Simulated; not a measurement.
**AsHO (singlet): PBE, BLYP, r2SCAN, B97M-V, PBE0, B3LYP, wB97M-V, B2PLYP over vertical spin and charge gaps, def2-QZVPP**

Aim: run AsHO (singlet) with these functionals over vertical spin and charge gaps, and hold them against the top wave-function level at the same points.

Program: an electronic-structure code, Gaussian basis. Level of theory: def2-QZVPP, all electrons in the functionals, frozen cores in the correlation of double hybrids and RPA. These are calculated values, not measurements.

The runs, in order: PBE, BLYP, r2SCAN, B97M-V, PBE0, B3LYP, wB97M-V, B2PLYP, at charge 0, singlet; charge 0, triplet; charge 1, doublet.

6 further runs of the same task are left out: 6 set aside as unsound or not needed.

## (1) What is computed

The geometry is a PBE0/def2-TZVP stationary point (not a proven minimum). No spin-orbit coupling is included. The filled d shell of As may be among the frozen orbitals whatever the setting's name suggests; the logs give the count.

3 atoms, charge 0, spin multiplicity 1.

Atoms are counted from 1 here; the program's logs count them from 0.

Bond lengths: O1–As2 1.622 Å, As2–H3 1.570 Å. Angles: O1–As2–H3 101.5°.

As a file:

| atom | x (Å) | y (Å) | z (Å) |
| --- | --- | --- | --- |
| O1 | 0.0000 | 0.0673 | 1.3419 |
| As2 | 0.0000 | -0.0343 | -0.2773 |
| H3 | 0.0000 | 1.4815 | -0.6865 |

No dispersion term is added; B97M-V, wB97M-V hold VV10 nonlocal correlation. B3LYP takes the VWN-RPA correlation.

The geometry shown and the zero of energy belong to the point charge 0, singlet. The yardstick, RCCSD(T), and other wave-function levels (R restricted, U unrestricted, valence and pair active spaces) come from earlier runs.

## (2) PBE, charge 0, singlet

in.yaml

```yaml
crystal:
  periodic: [false, false, false]
  atoms:
    - {symbol: O, position_ang: [0.000000, 0.067271, 1.341909]}
    - {symbol: As, position_ang: [0.000000, -0.034296, -0.277327]}
    - {symbol: H, position_ang: [0.000000, 1.481466, -0.686535]}
basis:
  gaussian: {orbitals: "def2-QZVPP.json"}
magnetization: {spin_polarized: true, initial_magnetization: 0}
hamiltonian: {xc: {name: PBE}}
output: {orbitals: {seedname: orbitals}}
```

Run with:

```sh
> dft run in.yaml --threads 1 --pin off --events-out ev --progress --plain --max-ram 2393MiB
```

Output:

```text
Functional definition: PBE
  name "PBE"
  cite "Perdew, Burke & Ernzerhof, Phys. Rev. Lett. 77, 3865 (1996) doi:10.1103/PhysRevLett.77.3865"
  parent pbe
  parameter kappa = 0.804
  parameter beta = 0.06672455060314922
  exchange = pbe_x(kappa = kappa, mu = beta*pi^2/3)
  correlation = pbe_c(beta = beta)
731 factors; their error is unknown
mean field evaluation 1: about -62884.3987 eV, gradient 5.4e1 eV
mean field evaluation 2: about -62717.8147 eV, gradient 1.5e2 eV
mean field evaluation 4: about -62894.1751 eV, gradient 1.2e1 eV
mean field evaluation 8: about -62894.7113 eV, gradient 3.1e-1 eV
mean field evaluation 16: about -62894.7040 eV, gradient 3.7e-5 eV
mean field evaluation 32: about -62894.6750 eV, gradient 8.8e-1 eV
mean field -62894.70396829 eV, -2311.3377392731 hartree, gradient 3.7e-5 eV, S^2 0.000000; 4 other end points of the search recorded, 0 dependent functions left out
reference -62894.70400140 eV, -2311.3377404899 hartree; 21, 21 occupied and 155, 155 virtual orbitals, 731 factors
Total energy: -62894.70400140 eV, -2311.3377404899 hartree
```

It took 10 s on 1 thread of Arm Neoverse V1, shared host; peak memory 0.29 GiB.

From the report: ⟨S²⟩ of the determinant 0.000 (pure singlet: 0.00).

## (3) PBE, charge 0, triplet

in.yaml, as its differences from that of step 2:

```diff
@@ -8,3 +8,3 @@
   gaussian: {orbitals: "def2-QZVPP.json"}
-magnetization: {spin_polarized: true, initial_magnetization: 0}
+magnetization: {spin_polarized: true, initial_magnetization: 2}
 hamiltonian: {xc: {name: PBE}}
```

Same command.

Output:

```text
Functional definition: PBE
  name "PBE"
  cite "Perdew, Burke & Ernzerhof, Phys. Rev. Lett. 77, 3865 (1996) doi:10.1103/PhysRevLett.77.3865"
  parent pbe
  parameter kappa = 0.804
  parameter beta = 0.06672455060314922
  exchange = pbe_x(kappa = kappa, mu = beta*pi^2/3)
  correlation = pbe_c(beta = beta)
731 factors; their error is unknown
mean field evaluation 1: about -62883.8546 eV, gradient 5.2e1 eV
mean field evaluation 2: about -62723.8049 eV, gradient 1.5e2 eV
mean field evaluation 4: about -62891.9159 eV, gradient 1.8e1 eV
mean field evaluation 8: about -62893.2274 eV, gradient 3.1e-1 eV
mean field evaluation 16: about -62893.2203 eV, gradient 1.1e-4 eV
mean field -62893.22027321 eV, -2311.2832144845 hartree, gradient 2.8e-5 eV, S^2 2.006073; 0 other end points of the search recorded, 0 dependent functions left out
reference -62893.22030717 eV, -2311.2832157325 hartree; 22, 20 occupied and 154, 156 virtual orbitals, 731 factors
Total energy: -62893.22030717 eV, -2311.2832157325 hartree
```

It took 4.1 s on 1 thread of Arm Neoverse V1, shared host.

From the report: ⟨S²⟩ of the determinant 2.006 (pure triplet: 2.00).

From charge 0, singlet: +1.484 eV.

## (4) PBE, charge 1, doublet

in.yaml, as its differences from that of step 3:

```diff
@@ -8,3 +8,4 @@
   gaussian: {orbitals: "def2-QZVPP.json"}
-magnetization: {spin_polarized: true, initial_magnetization: 2}
+total_charge: 1
+magnetization: {spin_polarized: true, initial_magnetization: 1}
 hamiltonian: {xc: {name: PBE}}
```

The command is unchanged.

Output:

```text
Functional definition: PBE
  name "PBE"
  cite "Perdew, Burke & Ernzerhof, Phys. Rev. Lett. 77, 3865 (1996) doi:10.1103/PhysRevLett.77.3865"
  parent pbe
  parameter kappa = 0.804
  parameter beta = 0.06672455060314922
  exchange = pbe_x(kappa = kappa, mu = beta*pi^2/3)
  correlation = pbe_c(beta = beta)
731 factors; their error is unknown
mean field evaluation 1: about -62852.4570 eV, gradient 9.4e1 eV
mean field evaluation 2: about -62579.8774 eV, gradient 1.8e2 eV
mean field evaluation 4: about -62884.2919 eV, gradient 1.4e1 eV
mean field evaluation 8: about -62884.8253 eV, gradient 6.7e-1 eV
mean field evaluation 16: about -62884.8195 eV, gradient 2.4e-3 eV
mean field -62884.81946553 eV, -2310.9744904967 hartree, gradient 4.1e-5 eV, S^2 0.756937; 0 other end points of the search recorded, 0 dependent functions left out
reference -62884.81949698 eV, -2310.9744916526 hartree; 21, 20 occupied and 155, 156 virtual orbitals, 731 factors
Total energy: -62884.81949698 eV, -2310.9744916526 hartree
```

It took 5.5 s on 1 thread of Arm Neoverse V1, shared host; peak memory 0.28 GiB.

From the report: ⟨S²⟩ of the determinant 0.757 (pure doublet: 0.75).

From charge 0, singlet: +9.885 eV.

## (5) BLYP, charge 0, singlet

in.yaml, as its differences from that of step 4:

```diff
@@ -8,5 +8,3 @@
   gaussian: {orbitals: "def2-QZVPP.json"}
-total_charge: 1
-magnetization: {spin_polarized: true, initial_magnetization: 1}
-hamiltonian: {xc: {name: PBE}}
-output: {orbitals: {seedname: orbitals}}
+magnetization: {spin_polarized: true, initial_magnetization: 0}
+hamiltonian: {xc: {name: BLYP}}
```

Launched as before.

Output:

```text
Functional definition: BLYP
  name "BLYP"
  cite "Becke, Phys. Rev. A 38, 3098 (1988) doi:10.1103/PhysRevA.38.3098"
  cite "Lee, Yang & Parr, Phys. Rev. B 37, 785 (1988) doi:10.1103/PhysRevB.37.785"
  parameter beta = 0.0042
  parameter a = 0.04918
  parameter b = 0.132
  parameter c = 0.2533
  parameter d = 0.349
  exchange = b88_x(beta = beta)
  correlation = lyp_c(a = a, b = b, c = c, d = d)
731 factors; their error is unknown
mean field evaluation 1: about -62895.9580 eV, gradient 5.7e1 eV
mean field evaluation 2: about -62720.8750 eV, gradient 1.5e2 eV
mean field evaluation 4: about -62906.6285 eV, gradient 1.3e1 eV
mean field evaluation 8: about -62907.2688 eV, gradient 3.7e-1 eV
mean field evaluation 16: about -62907.2616 eV, gradient 1.2e-3 eV
mean field evaluation 32: about -62906.1620 eV, gradient 8.0e0 eV
mean field -62907.26159384 eV, -2311.7992235003 hartree, gradient 6.4e-5 eV, S^2 0.000000; 4 other end points of the search recorded, 0 dependent functions left out
reference -62907.26186556 eV, -2311.7992334857 hartree; 21, 21 occupied and 155, 155 virtual orbitals, 731 factors
Total energy: -62907.26186556 eV, -2311.7992334857 hartree
```

Run time: 10 s. Hardware: 1 thread of Arm Neoverse V1, shared host; peak memory 0.29 GiB.

From the report: ⟨S²⟩ of the determinant 0.000 (pure singlet: 0.00).

## (6) BLYP, charge 0, triplet

in.yaml, as its differences from that of step 5:

```diff
@@ -8,3 +8,3 @@
   gaussian: {orbitals: "def2-QZVPP.json"}
-magnetization: {spin_polarized: true, initial_magnetization: 0}
+magnetization: {spin_polarized: true, initial_magnetization: 2}
 hamiltonian: {xc: {name: BLYP}}
```

Same command.

Output:

```text
Functional definition: BLYP
  name "BLYP"
  cite "Becke, Phys. Rev. A 38, 3098 (1988) doi:10.1103/PhysRevA.38.3098"
  cite "Lee, Yang & Parr, Phys. Rev. B 37, 785 (1988) doi:10.1103/PhysRevB.37.785"
  parameter beta = 0.0042
  parameter a = 0.04918
  parameter b = 0.132
  parameter c = 0.2533
  parameter d = 0.349
  exchange = b88_x(beta = beta)
  correlation = lyp_c(a = a, b = b, c = c, d = d)
731 factors; their error is unknown
mean field evaluation 1: about -62895.4124 eV, gradient 5.5e1 eV
mean field evaluation 2: about -62726.0193 eV, gradient 1.5e2 eV
mean field evaluation 4: about -62904.0656 eV, gradient 2.0e1 eV
mean field evaluation 8: about -62905.7132 eV, gradient 3.5e-1 eV
mean field evaluation 16: about -62905.7061 eV, gradient 1.2e-4 eV
mean field -62905.70610470 eV, -2311.7420603286 hartree, gradient 3.1e-5 eV, S^2 2.006439; 0 other end points of the search recorded, 0 dependent functions left out
reference -62905.70636845 eV, -2311.7420700212 hartree; 22, 20 occupied and 154, 156 virtual orbitals, 731 factors
Total energy: -62905.70636845 eV, -2311.7420700212 hartree
```

Wall time 4 s (1 thread of Arm Neoverse V1, shared host).

From the report: ⟨S²⟩ of the determinant 2.006 (pure triplet: 2.00).

From charge 0, singlet: +1.555 eV.

## (7) BLYP, charge 1, doublet

in.yaml, as its differences from that of step 6:

```diff
@@ -8,3 +8,4 @@
   gaussian: {orbitals: "def2-QZVPP.json"}
-magnetization: {spin_polarized: true, initial_magnetization: 2}
+total_charge: 1
+magnetization: {spin_polarized: true, initial_magnetization: 1}
 hamiltonian: {xc: {name: BLYP}}
```

Launched as before.

Output:

```text
Functional definition: BLYP
  name "BLYP"
  cite "Becke, Phys. Rev. A 38, 3098 (1988) doi:10.1103/PhysRevA.38.3098"
  cite "Lee, Yang & Parr, Phys. Rev. B 37, 785 (1988) doi:10.1103/PhysRevB.37.785"
  parameter beta = 0.0042
  parameter a = 0.04918
  parameter b = 0.132
  parameter c = 0.2533
  parameter d = 0.349
  exchange = b88_x(beta = beta)
  correlation = lyp_c(a = a, b = b, c = c, d = d)
731 factors; their error is unknown
mean field evaluation 1: about -62863.5548 eV, gradient 9.7e1 eV
mean field evaluation 2: about -62583.6007 eV, gradient 1.8e2 eV
mean field evaluation 4: about -62896.8104 eV, gradient 1.6e1 eV
mean field evaluation 8: about -62897.4653 eV, gradient 6.5e-1 eV
mean field evaluation 16: about -62897.4593 eV, gradient 8.5e-4 eV
mean field -62897.45928675 eV, -2311.4389953589 hartree, gradient 6.3e-5 eV, S^2 0.757564; 0 other end points of the search recorded, 0 dependent functions left out
reference -62897.45953190 eV, -2311.4390043679 hartree; 21, 20 occupied and 155, 156 virtual orbitals, 731 factors
Total energy: -62897.45953190 eV, -2311.4390043679 hartree
```

Wall time 4.7 s (1 thread of Arm Neoverse V1, shared host).

From the report: ⟨S²⟩ of the determinant 0.758 (pure doublet: 0.75).

From charge 0, singlet: +9.802 eV.

## (8) r2SCAN, charge 0, singlet

in.yaml, as its differences from that of step 7:

```diff
@@ -8,4 +8,3 @@
   gaussian: {orbitals: "def2-QZVPP.json"}
-total_charge: 1
-magnetization: {spin_polarized: true, initial_magnetization: 1}
-hamiltonian: {xc: {name: BLYP}}
+magnetization: {spin_polarized: true, initial_magnetization: 0}
+hamiltonian: {xc: {name: r2SCAN}}
```

Launched as before.

Output:

```text
Functional definition: r2SCAN
  name "r2SCAN"
  cite "Furness, Kaplan, Ning, Perdew & Sun, J. Phys. Chem. Lett. 11, 8208 (2020) doi:10.1021/acs.jpclett.0c02405"
  cite "Furness, Kaplan, Ning, Perdew & Sun, J. Phys. Chem. Lett. 11, 9248 (2020) doi:10.1021/acs.jpclett.0c03077"
  parent r2scan
  parameter k0 = 0.174
  parameter k1 = 0.065
  parameter a1 = 4.9479
  exchange = r2scan_x(k0 = k0, k1 = k1, a1 = a1)
  correlation = r2scan_c
731 factors; their error is unknown
mean field evaluation 1: about -62895.4640 eV, gradient 5.0e1 eV
mean field evaluation 2: about -62751.1854 eV, gradient 1.5e2 eV
mean field evaluation 4: about -62904.2068 eV, gradient 7.5e0 eV
mean field evaluation 8: about -62904.4137 eV, gradient 1.7e-1 eV
mean field evaluation 16: about -62904.4072 eV, gradient 1.5e-4 eV
mean field -62904.40724846 eV, -2311.6943282424 hartree, gradient 1.4e-5 eV, S^2 0.000000; 2 other end points of the search recorded, 0 dependent functions left out
reference -62904.40726032 eV, -2311.6943286782 hartree; 21, 21 occupied and 155, 155 virtual orbitals, 731 factors
Total energy: -62904.40726032 eV, -2311.6943286782 hartree
```

Wall time 14 s (1 thread of Arm Neoverse V1, shared host).

From the report: ⟨S²⟩ of the determinant 0.000 (pure singlet: 0.00).

## (9) r2SCAN, charge 0, triplet

in.yaml, as its differences from that of step 8:

```diff
@@ -8,3 +8,3 @@
   gaussian: {orbitals: "def2-QZVPP.json"}
-magnetization: {spin_polarized: true, initial_magnetization: 0}
+magnetization: {spin_polarized: true, initial_magnetization: 2}
 hamiltonian: {xc: {name: r2SCAN}}
```

The command is unchanged.

Output:

```text
Functional definition: r2SCAN
  name "r2SCAN"
  cite "Furness, Kaplan, Ning, Perdew & Sun, J. Phys. Chem. Lett. 11, 8208 (2020) doi:10.1021/acs.jpclett.0c02405"
  cite "Furness, Kaplan, Ning, Perdew & Sun, J. Phys. Chem. Lett. 11, 9248 (2020) doi:10.1021/acs.jpclett.0c03077"
  parent r2scan
  parameter k0 = 0.174
  parameter k1 = 0.065
  parameter a1 = 4.9479
  exchange = r2scan_x(k0 = k0, k1 = k1, a1 = a1)
  correlation = r2scan_c
731 factors; their error is unknown
mean field evaluation 1: about -62894.9966 eV, gradient 4.7e1 eV
mean field evaluation 2: about -62780.6100 eV, gradient 1.4e2 eV
mean field evaluation 4: about -62902.5013 eV, gradient 1.2e1 eV
mean field evaluation 8: about -62903.1167 eV, gradient 2.0e-1 eV
mean field evaluation 16: about -62903.1116 eV, gradient 4.5e-4 eV
mean field -62903.11161957 eV, -2311.6467147587 hartree, gradient 8.7e-5 eV, S^2 2.016405; 0 other end points of the search recorded, 0 dependent functions left out
reference -62903.11163214 eV, -2311.6467152205 hartree; 22, 20 occupied and 154, 156 virtual orbitals, 731 factors
Total energy: -62903.11163214 eV, -2311.6467152205 hartree
```

It took 9 s on 1 thread of Arm Neoverse V1, shared host.

From the report: ⟨S²⟩ of the determinant 2.016 (pure triplet: 2.00).

From charge 0, singlet: +1.296 eV.

## (10) r2SCAN, charge 1, doublet

in.yaml, as its differences from that of step 9:

```diff
@@ -8,3 +8,4 @@
   gaussian: {orbitals: "def2-QZVPP.json"}
-magnetization: {spin_polarized: true, initial_magnetization: 2}
+total_charge: 1
+magnetization: {spin_polarized: true, initial_magnetization: 1}
 hamiltonian: {xc: {name: r2SCAN}}
```

The command is unchanged.

Output:

```text
Functional definition: r2SCAN
  name "r2SCAN"
  cite "Furness, Kaplan, Ning, Perdew & Sun, J. Phys. Chem. Lett. 11, 8208 (2020) doi:10.1021/acs.jpclett.0c02405"
  cite "Furness, Kaplan, Ning, Perdew & Sun, J. Phys. Chem. Lett. 11, 9248 (2020) doi:10.1021/acs.jpclett.0c03077"
  parent r2scan
  parameter k0 = 0.174
  parameter k1 = 0.065
  parameter a1 = 4.9479
  exchange = r2scan_x(k0 = k0, k1 = k1, a1 = a1)
  correlation = r2scan_c
731 factors; their error is unknown
mean field evaluation 1: about -62865.6908 eV, gradient 8.7e1 eV
mean field evaluation 2: about -62629.0423 eV, gradient 1.7e2 eV
mean field evaluation 4: about -62894.1831 eV, gradient 1.1e1 eV
mean field evaluation 8: about -62894.4842 eV, gradient 3.0e-1 eV
mean field evaluation 16: about -62894.4791 eV, gradient 1.7e-3 eV
mean field -62894.47905063 eV, -2311.3294737014 hartree, gradient 5.9e-5 eV, S^2 0.769329; 0 other end points of the search recorded, 0 dependent functions left out
reference -62894.47906181 eV, -2311.3294741126 hartree; 21, 20 occupied and 155, 156 virtual orbitals, 731 factors
Total energy: -62894.47906181 eV, -2311.3294741126 hartree
```

Run time: 11 s. Hardware: 1 thread of Arm Neoverse V1, shared host.

From the report: ⟨S²⟩ of the determinant 0.769 (pure doublet: 0.75).

From charge 0, singlet: +9.928 eV.

## (11) B97M-V, charge 0, singlet

in.yaml, as its differences from that of step 10:

```diff
@@ -8,4 +8,3 @@
   gaussian: {orbitals: "def2-QZVPP.json"}
-total_charge: 1
-magnetization: {spin_polarized: true, initial_magnetization: 1}
-hamiltonian: {xc: {name: r2SCAN}}
+magnetization: {spin_polarized: true, initial_magnetization: 0}
+hamiltonian: {xc: {name: B97M-V}}
```

Same command.

Output, cut to the lines that bear on the results:

```text
Functional definition: B97M-V
  name "B97M-V"
  cite "Mardirossian & Head-Gordon, J. Chem. Phys. 142, 074111 (2015) doi:10.1063/1.4907719"
  cite "Becke, J. Chem. Phys. 107, 8554 (1997) doi:10.1063/1.475007"
  cite "Vydrov & Van Voorhis, J. Chem. Phys. 133, 244103 (2010) doi:10.1063/1.3521275"
  # Of w^i u^j: cxij and so on, Table III.
[...]
  gx(w, u) = cx00 + cx01*u + cx02*u^2 + (cx10 + cx11*u)*w
  gss(w, u) = css00 + css02*u^2 + css10*w + (css32*w^3 + css42*w^4)*u^2
  gos(w, u) = cos00 + cos01*u + cos03*u^3 + cos10*w + cos32*w^3*u^2
[...]
      + integral(e_c_pw_mod_opposite_spin*gos(b97_w_opposite, b97_u_opposite)) + vv10(b, c)
731 factors; their error is unknown
[...]
mean field -62893.79712916 eV, -2311.3044135498 hartree, gradient 3.1e-5 eV, S^2 0.000000; 1 other end points of the search recorded, 0 dependent functions left out
reference -62893.79717552 eV, -2311.3044152534 hartree; 21, 21 occupied and 155, 155 virtual orbitals, 731 factors
Total energy: -62893.79717552 eV, -2311.3044152534 hartree
```

It took 21 s on 1 thread of Arm Neoverse V1, shared host; peak memory 0.26 GiB.

From the report: ⟨S²⟩ of the determinant 0.000 (pure singlet: 0.00).

## (12) B97M-V, charge 0, triplet

in.yaml, as its differences from that of step 11:

```diff
@@ -8,3 +8,3 @@
   gaussian: {orbitals: "def2-QZVPP.json"}
-magnetization: {spin_polarized: true, initial_magnetization: 0}
+magnetization: {spin_polarized: true, initial_magnetization: 2}
 hamiltonian: {xc: {name: B97M-V}}
```

Same command.

Output, cut to the lines that bear on the results:

```text
Functional definition: B97M-V
  name "B97M-V"
  cite "Mardirossian & Head-Gordon, J. Chem. Phys. 142, 074111 (2015) doi:10.1063/1.4907719"
  cite "Becke, J. Chem. Phys. 107, 8554 (1997) doi:10.1063/1.475007"
  cite "Vydrov & Van Voorhis, J. Chem. Phys. 133, 244103 (2010) doi:10.1063/1.3521275"
  # Of w^i u^j: cxij and so on, Table III.
[...]
  gx(w, u) = cx00 + cx01*u + cx02*u^2 + (cx10 + cx11*u)*w
  gss(w, u) = css00 + css02*u^2 + css10*w + (css32*w^3 + css42*w^4)*u^2
  gos(w, u) = cos00 + cos01*u + cos03*u^3 + cos10*w + cos32*w^3*u^2
[...]
      + integral(e_c_pw_mod_opposite_spin*gos(b97_w_opposite, b97_u_opposite)) + vv10(b, c)
731 factors; their error is unknown
[...]
mean field -62892.31651036 eV, -2311.2500018125 hartree, gradient 6.6e-5 eV, S^2 2.011755; 0 other end points of the search recorded, 0 dependent functions left out
reference -62892.31655840 eV, -2311.2500035779 hartree; 22, 20 occupied and 154, 156 virtual orbitals, 731 factors
Total energy: -62892.31655840 eV, -2311.2500035779 hartree
```

Run time: 19 s. Hardware: 1 thread of Arm Neoverse V1, shared host; peak memory 0.26 GiB.

From the report: ⟨S²⟩ of the determinant 2.012 (pure triplet: 2.00).

From charge 0, singlet: +1.481 eV.

## (13) B97M-V, charge 1, doublet

in.yaml, as its differences from that of step 12:

```diff
@@ -8,3 +8,4 @@
   gaussian: {orbitals: "def2-QZVPP.json"}
-magnetization: {spin_polarized: true, initial_magnetization: 2}
+total_charge: 1
+magnetization: {spin_polarized: true, initial_magnetization: 1}
 hamiltonian: {xc: {name: B97M-V}}
```

Same command.

Output, cut to the lines that bear on the results:

```text
Functional definition: B97M-V
  name "B97M-V"
  cite "Mardirossian & Head-Gordon, J. Chem. Phys. 142, 074111 (2015) doi:10.1063/1.4907719"
  cite "Becke, J. Chem. Phys. 107, 8554 (1997) doi:10.1063/1.475007"
  cite "Vydrov & Van Voorhis, J. Chem. Phys. 133, 244103 (2010) doi:10.1063/1.3521275"
  # Of w^i u^j: cxij and so on, Table III.
[...]
  gx(w, u) = cx00 + cx01*u + cx02*u^2 + (cx10 + cx11*u)*w
  gss(w, u) = css00 + css02*u^2 + css10*w + (css32*w^3 + css42*w^4)*u^2
  gos(w, u) = cos00 + cos01*u + cos03*u^3 + cos10*w + cos32*w^3*u^2
[...]
      + integral(e_c_pw_mod_opposite_spin*gos(b97_w_opposite, b97_u_opposite)) + vv10(b, c)
731 factors; their error is unknown
[...]
mean field -62883.79571037 eV, -2310.9368681886 hartree, gradient 6.8e-5 eV, S^2 0.762174; 0 other end points of the search recorded, 0 dependent functions left out
reference -62883.79575700 eV, -2310.9368699021 hartree; 21, 20 occupied and 155, 156 virtual orbitals, 731 factors
Total energy: -62883.79575700 eV, -2310.9368699021 hartree
```

Run time: 19 s. Hardware: 1 thread of Arm Neoverse V1, shared host; peak memory 0.26 GiB.

From the report: ⟨S²⟩ of the determinant 0.762 (pure doublet: 0.75).

From charge 0, singlet: +10.001 eV.

## (14) PBE0, charge 0, singlet

in.yaml, as its differences from that of step 13:

```diff
@@ -8,4 +8,4 @@
   gaussian: {orbitals: "def2-QZVPP.json"}
-total_charge: 1
-magnetization: {spin_polarized: true, initial_magnetization: 1}
-hamiltonian: {xc: {name: B97M-V}}
+magnetization: {spin_polarized: true, initial_magnetization: 0}
+hamiltonian: {xc: {name: PBE0}}
+output: {orbitals: {seedname: orbitals}}
```

Same command.

Output:

```text
Functional definition: PBE0
  name "PBE0"
  cite "Adamo & Barone, J. Chem. Phys. 110, 6158 (1999) doi:10.1063/1.478522"
  cite "Perdew, Burke & Ernzerhof, Phys. Rev. Lett. 77, 3865 (1996) doi:10.1103/PhysRevLett.77.3865"
  parent pbe
  parameter a = 0.25
  parameter kappa = 0.804
  parameter beta = 0.06672455060314922
  exchange = (1 - a)*pbe_x(kappa = kappa, mu = beta*pi^2/3) + a*exact_x
  correlation = pbe_c(beta = beta)
800 factors; their error is unknown
mean field evaluation 1: about -62888.1226 eV, gradient 4.6e1 eV
mean field evaluation 2: about -62790.8367 eV, gradient 1.4e2 eV
mean field evaluation 4: about -62895.7919 eV, gradient 4.8e0 eV
mean field evaluation 8: about -62895.8605 eV, gradient 8.9e-2 eV
mean field evaluation 16: about -62895.9988 eV, gradient 4.4e-5 eV
mean field -62895.99878379 eV, -2311.3853228650 hartree, gradient 4.4e-5 eV, S^2 0.000000; 2 other end points of the search recorded, 0 dependent functions left out
reference -62895.99880820 eV, -2311.3853237623 hartree; 21, 21 occupied and 155, 155 virtual orbitals, 800 factors
Total energy: -62895.99880820 eV, -2311.3853237623 hartree
```

Wall time 9 s (1 thread of Arm Neoverse V1, shared host); peak memory 0.34 GiB.

From the report: ⟨S²⟩ of the determinant 0.000 (pure singlet: 0.00).

(Part 1 of 2 ends here.)
